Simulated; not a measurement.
# CO on a two-dimensional sheet of WS₂: a line through an energy map, part 2 of 3

Aim: follow the energy of CO on a two-dimensional sheet of WS₂ (12 atoms of substrate and one adsorbate in a 2 × 2 cell) along one coordinate, height of the CO axis above the plane of S9, with the other held at distance C13-O14 = 1.309 Å.

DFT PBE+D3(BJ), scalar-relativistic, plane waves, PAW. The steps go on from the part before.

### Step 5. Grid point (1.309 Å, 2.08 Å)

The input, input.yaml:

```yaml
crystal:
  lattice:
    - [6.3190913775, 1.0e-10, 0.0]
    - [-3.1595456888, 5.4724936617, 0.0]
    - [0.0, 0.0, 21.1521285952]
  atoms:
    - { symbol: S, position: [0.1666666667, 0.3333333333, 0.1891062633] }
    - { symbol: S, position: [0.1666666667, 0.8333333333, 0.1891062633] }
    - { symbol: S, position: [0.6666666667, 0.3333333333, 0.1891062633] }
    - { symbol: S, position: [0.6666666667, 0.8333333333, 0.1891062633] }
    - { symbol: W, position: [0.3333333333, 0.1666666667, 0.2636171675] }
    - { symbol: W, position: [0.3333333333, 0.6666666667, 0.2636171675] }
    - { symbol: W, position: [0.8333333333, 0.1666666667, 0.2636171675] }
    - { symbol: W, position: [0.8333333333, 0.6666666667, 0.2636171675] }
    - { symbol: S, position: [0.1666666667, 0.3333333333, 0.3381280784] }
    - { symbol: S, position: [0.1666666667, 0.8333333333, 0.3381280784] }
    - { symbol: S, position: [0.6666666667, 0.3333333333, 0.3381280784] }
    - { symbol: S, position: [0.6666666667, 0.8333333333, 0.3381280784] }
    - { symbol: C, position: [0.8130916492, 0.8333333333, 0.4364633353] }
    - { symbol: O, position: [1.0202416842, 0.8333333333, 0.4364633353] }
basis:
  ecutwfc: 420
kpoints:
  mp_grid: { grid: [6, 6, 1] }
hamiltonian:
  xc: pbe
  pseudopotentials: { kind: paw, paw: { folder: soft_1 } }
  dispersion: d3bj
scf:
  occupations: { method: gaussian, width: 0.05 }
output:
  forces: true
  eigenvalues: true
efield:
  axis: 3
  dipole_correction: true
  ramp_width: 0.04
```

Command:

```sh
$ dft run input.yaml --threads 2 --pin off --max-ram 6144MiB --backend cpu --events-out ev --progress --plain --runs-dir out
```

Standard output, shortened:

```text
[...]
SCF converged after 14 iterations
Free energy (F): -49588.369223 eV
[...]
E sigma→0 (E₀):  -49588.369223 eV
Fermi energy:    0.363650 eV
Dipole field:    D = -0.022073 V/Å  (p = -0.089225 e·Å, saw-weighted, corrected)
Work function:   Φ+ = 5.0868 eV   Φ− = 4.6199 eV
Levels:          The Fermi level and band energies are counted from a zero that moves with the ramp; work functions are not
[...]
  atom   2  S      0.00242001    -0.03464362    -0.07327439
  atom   3  S      0.01089805     0.00424493    -0.00324964
  atom   4  S      0.00913351    -0.00785696    -0.03822744
  atom   5  W     -0.01687568    -0.13402094    -0.05935310
  atom   6  W     -0.11341024    -0.00156877    -0.34445088
  atom   7  W      0.10019448     0.00132965    -0.06814949
  atom   8  W      0.13334519     0.18743809     0.14256379
[...]
--- Band table (eV; the first three rows and the last of 20) ---
[...]
```

Wall time 34 s (2 threads of Intel Xeon 6975P-C (Granite Rapids), shared host); peak memory 1.4 GiB.

Read from this run: gap on the mesh 1.43 eV; ionisation potential 5.80 eV (top face), 5.34 eV (bottom face); electron affinity 4.37 eV (top face), 3.90 eV (bottom face); dipole along +c -0.089 e·Å per cell.

### Step 6. The run at (1.309 Å, 2.60 Å)

Edit input.yaml of step 5 so:

```diff
@@ -18,4 +18,4 @@
     - { symbol: S, position: [0.6666666667, 0.8333333333, 0.3381280784] }
-    - { symbol: C, position: [0.8130916492, 0.8333333333, 0.4364633353] }
-    - { symbol: O, position: [1.0202416842, 0.8333333333, 0.4364633353] }
+    - { symbol: C, position: [0.8130916492, 0.8333333333, 0.4610471495] }
+    - { symbol: O, position: [1.0202416842, 0.8333333333, 0.4610471495] }
 basis:
```

Command:

```sh
$ dft run input.yaml --threads 2 --pin off --max-ram 6144MiB --backend cpu --events-out ev --progress --plain --runs-dir out
```

Standard output:

```text
Warning: RAYON_NUM_THREADS=2 ignored (pool sized by the plan → 2); use --threads N
[... 11 set-up lines as earlier in the session ...]
Crystal: 14 atoms, lattice volume = 731.466 Å³
Basis set: ecut = 420 eV, 14291 PW (Γ), exchange–correlation on 90×90×288 points (8 copies of the dense FFT grid, shifted against one another)
Bands: 71, of which v1, the nominal top of the filled ones, is band 57 counted from 1 (56 counted from 0)
[... 2 set-up lines as earlier in the session ...]
k-points: 20 of 36 (time reversal used)
[... 11 set-up lines as earlier in the session ...]
SCF iter   1: F=—  HF=-49591.497340 eV  |F-HF|=—  |Δ(HF+E_count)|=         —  Δρ=3.29e-2  dr2=8.10e0  ethr=3.10e-3  p=-0.000 e·Å  D=-2.65e-7 V/Å  ΔV_dip=0.00 eV  dr2_dipole=2.52e-3  V_vac-E_F(+/−)=5.77/5.77 eV  ⟨swp⟩=8.6  Hψ=7586  notcnv=0
efield: sawtooth ramp at fractional position 0.8051 (placed from the atoms, in the widest stretch of the axis that holds none; the zero of the levels goes with the place), width 0.0400; the density the first Hamiltonian is built on has a dipole p = -0.000 e·Å; the dipole correction subtracts the counter field D = -2.65e-7 V/Å, which shifts the + side's vacuum level by +0.00 eV against the − side's; the planar-averaged density in the ramp window peaks in size at 4.6e-7 e/Å³
preconditioner: auto → Resta (q_TF=auto, 2.001 Å⁻¹)  ε∞=3.0  [insulator: Δε(μ)=1.853 eV  Ē_g=8.647 eV  σ=0.050 eV  W_gap=1.00  n_scr=84 (ndim 8)  ℏωp=12.3 eV  f_vac=0.628  D(μ)=0.00/eV (n_scr^D=0)  ε∞_Penn≈3.0  vacuum switching on, ρ_ref=5.4e-3 e/Å³]
SCF iter   2: F=—  HF=-49589.865483 eV  |F-HF|=—  |Δ(HF+E_count)|=    1.63e0  Δρ=2.12e-2  dr2=3.49e0  ethr=3.10e-3  p=-0.028 e·Å  D=-6.94e-3 V/Å  ΔV_dip=0.15 eV  dr2_dipole=6.85e-5  V_vac-E_F(+/−)=5.70/5.56 eV  ⟨swp⟩=3.0  Hψ=2716  notcnv=0  defer=151
SCF iter   3: F=—  HF=-49589.492107 eV  |F-HF|=—  |Δ(HF+E_count)|=   3.73e-1  Δρ=1.28e-2  dr2=1.17e0  ethr=3.06e-3  p=-0.029 e·Å  D=-7.14e-3 V/Å  ΔV_dip=0.15 eV  dr2_dipole=1.07e-3  V_vac-E_F(+/−)=5.25/5.10 eV  ⟨swp⟩=3.4  Hψ=2588  notcnv=0  defer=148
SCF iter   4: F=—  HF=-49589.293262 eV  |F-HF|=—  |Δ(HF+E_count)|=   1.99e-1  Δρ=4.05e-3  dr2=1.39e-1  ethr=1.02e-3  p=-0.045 e·Å  D=-1.11e-2 V/Å  ΔV_dip=0.23 eV  dr2_dipole=1.88e-5  V_vac-E_F(+/−)=5.08/4.85 eV  ⟨swp⟩=2.5  Hψ=2644  notcnv=0  defer=125
SCF iter   5: F=—  HF=-49589.274881 eV  |F-HF|=—  |Δ(HF+E_count)|=   1.84e-2  Δρ=1.50e-3  dr2=1.97e-2  ethr=1.22e-4  p=-0.044 e·Å  D=-1.09e-2 V/Å  ΔV_dip=0.23 eV  dr2_dipole=1.07e-4  V_vac-E_F(+/−)=5.08/4.85 eV  ⟨swp⟩=2.5  Hψ=2018  notcnv=0  defer=126
SCF iter   6: F=—  HF=-49589.273781 eV  |F-HF|=—  |Δ(HF+E_count)|=   1.10e-3  Δρ=3.26e-4  dr2=1.36e-3  ethr=1.73e-5  p=-0.050 e·Å  D=-1.24e-2 V/Å  ΔV_dip=0.26 eV  dr2_dipole=6.09e-5  V_vac-E_F(+/−)=5.03/4.76 eV  ⟨swp⟩=2.0  Hψ=2096  notcnv=0  defer=126
SCF iter   7: F=—  HF=-49589.274013 eV  |F-HF|=—  |Δ(HF+E_count)|=   2.32e-4  Δρ=2.06e-4  dr2=1.22e-3  ethr=1.19e-6  p=-0.046 e·Å  D=-1.14e-2 V/Å  ΔV_dip=0.24 eV  dr2_dipole=2.27e-4  V_vac-E_F(+/−)=5.00/4.76 eV  ⟨swp⟩=2.1  Hψ=2017  notcnv=0  defer=126
SCF iter   8: F=—  HF=-49589.273960 eV  |F-HF|=—  |Δ(HF+E_count)|=   5.27e-5  Δρ=1.13e-4  dr2=1.19e-4  ethr=1.07e-6  p=-0.051 e·Å  D=-1.26e-2 V/Å  ΔV_dip=0.27 eV  dr2_dipole=3.77e-6  V_vac-E_F(+/−)=5.00/4.74 eV  ⟨swp⟩=2.0  Hψ=1793  notcnv=0  defer=126
SCF iter   9: F=—  HF=-49589.273959 eV  |F-HF|=—  |Δ(HF+E_count)|=   1.75e-6  Δρ=2.86e-5  dr2=7.48e-6  ethr=1.05e-7  p=-0.051 e·Å  D=-1.26e-2 V/Å  ΔV_dip=0.27 eV  dr2_dipole=2.07e-10  V_vac-E_F(+/−)=5.00/4.73 eV  ⟨swp⟩=2.0  Hψ=2109  notcnv=0  defer=126
SCF iter  10: F=—  HF=-49589.273856 eV  |F-HF|=—  |Δ(HF+E_count)|=   1.02e-4  Δρ=9.71e-6  dr2=1.86e-6  ethr=6.56e-9  p=-0.051 e·Å  D=-1.26e-2 V/Å  ΔV_dip=0.27 eV  dr2_dipole=5.77e-8  V_vac-E_F(+/−)=5.00/4.73 eV  ⟨swp⟩=2.0  Hψ=2217  notcnv=0  defer=126
SCF iter  11: F=—  HF=-49589.273856 eV  |F-HF|=—  |Δ(HF+E_count)|=   1.48e-7  Δρ=5.61e-6  dr2=6.00e-7  ethr=1.64e-9  p=-0.051 e·Å  D=-1.26e-2 V/Å  ΔV_dip=0.27 eV  dr2_dipole=2.35e-8  V_vac-E_F(+/−)=5.00/4.73 eV  ⟨swp⟩=2.0  Hψ=1913  notcnv=0  defer=126
SCF iter  12: F=-49589.273856 eV  HF=-49589.273856 eV  |F-HF|=1.10e-8  |Δ(HF+E_count)|=   5.44e-8  Δρ=1.70e-6  dr2=3.34e-8  ethr=8.77e-11  p=-0.051 e·Å  D=-1.26e-2 V/Å  ΔV_dip=0.27 eV  dr2_dipole=5.34e-10  V_vac-E_F(+/−)=5.00/4.73 eV  ⟨swp⟩=15.2  Hψ=7749  notcnv=0
SCF 1 converged in 12 iterations: F = -49589.273856 eV  dr2 = 3.34e-8
SCF converged after 12 iterations
Free energy (F): -49589.273856 eV
Harris-Foulkes:  -49589.273856 eV  (|F-HF|=1.10e-8)
Internal energy: -49589.273856 eV  (E = F + TS)
E sigma→0 (E₀):  -49589.273856 eV
Fermi energy:    0.313083 eV
Dipole field:    D = -0.012595 V/Å  (p = -0.050913 e·Å, saw-weighted, corrected)
Work function:   Φ+ = 4.9972 eV   Φ− = 4.7308 eV
Levels:          The Fermi level and band energies are counted from a zero that moves with the ramp; work functions are not
--- Per-component energies (eV) ---
  E_band       = -2053.986143
  E_kinetic    = 2773.333240
  E_local      = -71843.415168  (includes V_loc(G=0)·N_el)
  E_nonlocal   = 253.014512
  E_hartree    = 34634.114747
  E_xc         = -1896.653371
  E_vxc        = -1731.023139  (∫ρ·V_xc dr)
  E_paw        = -39438.756996  (= ΣΔE_a)
  E_vpaw       = -772.780404  (= ΣTr[D̂ρ^β])
  E_aug_tail   = 0.001355  (compensation charges beyond the density's cutoff)
  E_efield     = 0.000321  (sawtooth field / dipole correction)
  E_vefield    = -1.339961  (∫n·V_field dr)
  E_ewald      = 25933.059217
  E_disp       = -3.971714  (pairwise vdW)
  E_smearing   = -0.000000  (= −TS)
  E_closure    = -0.000000  (closes the sum)
  Σ components = -49589.273856   (vs F -49589.273856, Δ=0.00e0)
--- Forces (eV/Å), atoms counted from 1 ---
  atom   1  S     -0.00681272    -0.00345606     0.00680440
  atom   2  S      0.00096790    -0.00832516    -0.02239365
  atom   3  S      0.00324844     0.00309828     0.00175744
  atom   4  S      0.00364480    -0.00065037    -0.00468162
  atom   5  W     -0.00841195    -0.04177291    -0.01030076
  atom   6  W     -0.04841778    -0.00827002    -0.05621609
  atom   7  W      0.03322909     0.00994006     0.00109528
  atom   8  W      0.04885879     0.03728035     0.05849175
  atom   9  S      0.00252645     0.01221905     0.02520493
  atom  10  S      0.25134301     0.01224504    -0.44514121
  atom  11  S     -0.01656758    -0.01967198     0.03491751
  atom  12  S     -0.07229673     0.02326459    -0.29730365
  atom  13  C     10.33885921    -0.00948286     0.41246909
  atom  14  O    -10.53017042    -0.00641883     0.29533050
  max |Σ_I F_I| component: 3.39e-5 eV/Å
--- Band table (eV; the first three rows and the last of 20) ---
  k-point 0: bands = ["-74.5996", "-74.5849", "-74.5777", "-74.5731", "-39.0478", "-39.0446", "-39.0391", "-38.8659", "-38.8053", "-38.7982", "-38.7917", "-38.7714", "-38.7701", "-38.7680", "-38.6854", "-38.6844", "-21.5757", "-15.4855", "-13.8554", "-13.3253", "-13.2853", "-13.2775", "-13.0920", "-13.0602", "-13.0530", "-8.9630", "-7.2413", "-7.2010", "-7.1905", "-7.1306", "-5.9653", "-5.8780", "-5.8654", "-5.3878", "-5.1740", "-5.1553", "-5.0617", "-4.8506", "-4.1633", "-4.0497", "-4.0477", "-4.0404", "-3.4618", "-3.4616", "-2.8441", "-2.8342", "-2.8111", "-2.4821", "-2.2176", "-2.2161", "-1.8733", "-1.8679", "-1.8558", "-1.6107", "-1.5940", "-1.5575", "-0.6590", "1.7303", "1.9288", "2.2898", "2.3037", "2.3092", "2.3117", "2.3252", "2.4224", "2.4638", "2.7310", "2.7444", "2.7484", "3.4028", "3.4440"]
  k-point 1: bands = ["-74.5985", "-74.5855", "-74.5777", "-74.5737", "-39.0320", "-39.0315", "-39.0186", "-38.8615", "-38.8081", "-38.7982", "-38.7937", "-38.7839", "-38.7829", "-38.7641", "-38.7092", "-38.6911", "-21.5757", "-15.3681", "-13.8118", "-13.4931", "-13.3132", "-13.2938", "-13.1365", "-13.0664", "-13.0537", "-8.9624", "-7.0898", "-7.0341", "-7.0005", "-6.9735", "-5.9601", "-5.8895", "-5.7384", "-5.3783", "-5.1587", "-5.1160", "-5.0296", "-4.8346", "-4.1972", "-4.0766", "-4.0447", "-3.9570", "-3.7654", "-3.3467", "-3.0709", "-2.7916", "-2.7756", "-2.6455", "-2.5132", "-2.5071", "-2.4015", "-1.9764", "-1.9474", "-1.7271", "-1.3589", "-1.3432", "-0.7244", "1.7304", "1.8263", "2.1512", "2.1818", "2.1958", "2.2073", "2.2676", "2.3758", "2.4394", "2.5377", "2.7190", "2.7530", "3.3539", "3.5180"]
  k-point 2: bands = ["-74.5956", "-74.5875", "-74.5775", "-74.5748", "-39.0001", "-38.9990", "-38.9557", "-38.8495", "-38.8203", "-38.8165", "-38.8143", "-38.7980", "-38.7958", "-38.7755", "-38.7489", "-38.7067", "-21.5756", "-15.0335", "-13.9709", "-13.6865", "-13.3397", "-13.3104", "-13.2876", "-13.0582", "-13.0407", "-8.9613", "-6.7358", "-6.6462", "-6.6157", "-6.4761", "-5.9757", "-5.9333", "-5.5045", "-5.2413", "-5.1103", "-5.0269", "-4.9276", "-4.8228", "-4.4714", "-4.2830", "-4.1566", "-4.0675", "-3.7042", "-3.6483", "-3.4439", "-3.4336", "-3.0299", "-2.8320", "-2.6752", "-2.6633", "-2.5179", "-2.2002", "-1.9727", "-1.8414", "-1.2611", "-1.2511", "-1.0060", "1.5747", "1.6375", "1.8419", "1.9395", "1.9681", "2.0240", "2.0768", "2.2171", "2.3538", "2.7417", "2.7769", "3.0091", "3.0279", "3.0493"]
  k-point 19: bands = ["-74.5932", "-74.5893", "-74.5779", "-74.5750", "-38.9811", "-38.9745", "-38.8699", "-38.8677", "-38.8397", "-38.8372", "-38.8332", "-38.8312", "-38.7978", "-38.7953", "-38.7309", "-38.7245", "-21.5755", "-14.5504", "-14.5211", "-13.5233", "-13.4842", "-13.3399", "-13.3127", "-13.0560", "-13.0293", "-8.9733", "-6.4411", "-6.4060", "-6.3156", "-6.1647", "-5.9715", "-5.9533", "-5.4371", "-5.1780", "-5.1442", "-5.0996", "-4.8584", "-4.7134", "-4.5695", "-4.4164", "-4.2825", "-4.2161", "-4.0251", "-3.9742", "-3.7604", "-3.3150", "-3.2979", "-2.6117", "-2.5922", "-2.5905", "-2.5516", "-2.3394", "-2.1864", "-1.5616", "-1.5187", "-1.2475", "-1.2461", "1.5101", "1.5615", "1.7322", "1.7811", "1.8993", "1.9363", "1.9921", "2.2219", "2.5789", "2.6125", "2.7558", "2.7623", "2.7834", "2.8404"]
```

It took 30 s on 2 threads of Intel Xeon 6975P-C (Granite Rapids), shared host; peak memory 1.4 GiB.

Read from this run: gap on the mesh 1.92 eV; ionisation potential 5.96 eV (top face), 5.69 eV (bottom face); electron affinity 4.04 eV (top face), 3.77 eV (bottom face); dipole along +c -0.051 e·Å per cell.

### Step 7. Grid point (1.309 Å, 3.00 Å)

Edit input.yaml of step 6 so:

```diff
@@ -18,4 +18,4 @@
     - { symbol: S, position: [0.6666666667, 0.8333333333, 0.3381280784] }
-    - { symbol: C, position: [0.8130916492, 0.8333333333, 0.4610471495] }
-    - { symbol: O, position: [1.0202416842, 0.8333333333, 0.4610471495] }
+    - { symbol: C, position: [0.8130916492, 0.8333333333, 0.4799577759] }
+    - { symbol: O, position: [1.0202416842, 0.8333333333, 0.4799577759] }
 basis:
```

Command:

```sh
$ dft run input.yaml --threads 2 --pin off --max-ram 6144MiB --backend cpu --events-out ev --progress --plain --runs-dir out
```

Standard output, shortened:

```text
[...]
SCF converged after 12 iterations
Free energy (F): -49589.419865 eV
[...]
E sigma→0 (E₀):  -49589.419865 eV
Fermi energy:    0.365346 eV
Dipole field:    D = -0.006141 V/Å  (p = -0.024824 e·Å, saw-weighted, corrected)
Work function:   Φ+ = 4.8568 eV   Φ− = 4.7269 eV
Levels:          The Fermi level and band energies are counted from a zero that moves with the ramp; work functions are not
[...]
  atom   2  S      0.00047786    -0.00292848    -0.00850973
  atom   3  S      0.00140880     0.00116003     0.00173703
  atom   4  S      0.00146877     0.00014483     0.00106699
  atom   5  W     -0.00403912    -0.01862480     0.00081415
  atom   6  W     -0.02378335    -0.00480224    -0.00666034
  atom   7  W      0.01361203     0.00714600     0.00864803
  atom   8  W      0.02366718     0.01066216     0.02397521
[...]
--- Band table (eV; the first three rows and the last of 20) ---
[...]
```

Run time: 30 s. Hardware: 2 threads of Intel Xeon 6975P-C (Granite Rapids), shared host; peak memory 1.4 GiB.

This gives gap on the mesh 1.92 eV; ionisation potential 5.82 eV (top face), 5.69 eV (bottom face); electron affinity 3.90 eV (top face), 3.77 eV (bottom face); dipole along +c -0.025 e·Å per cell.

(Part 2 of 3 ends here.)
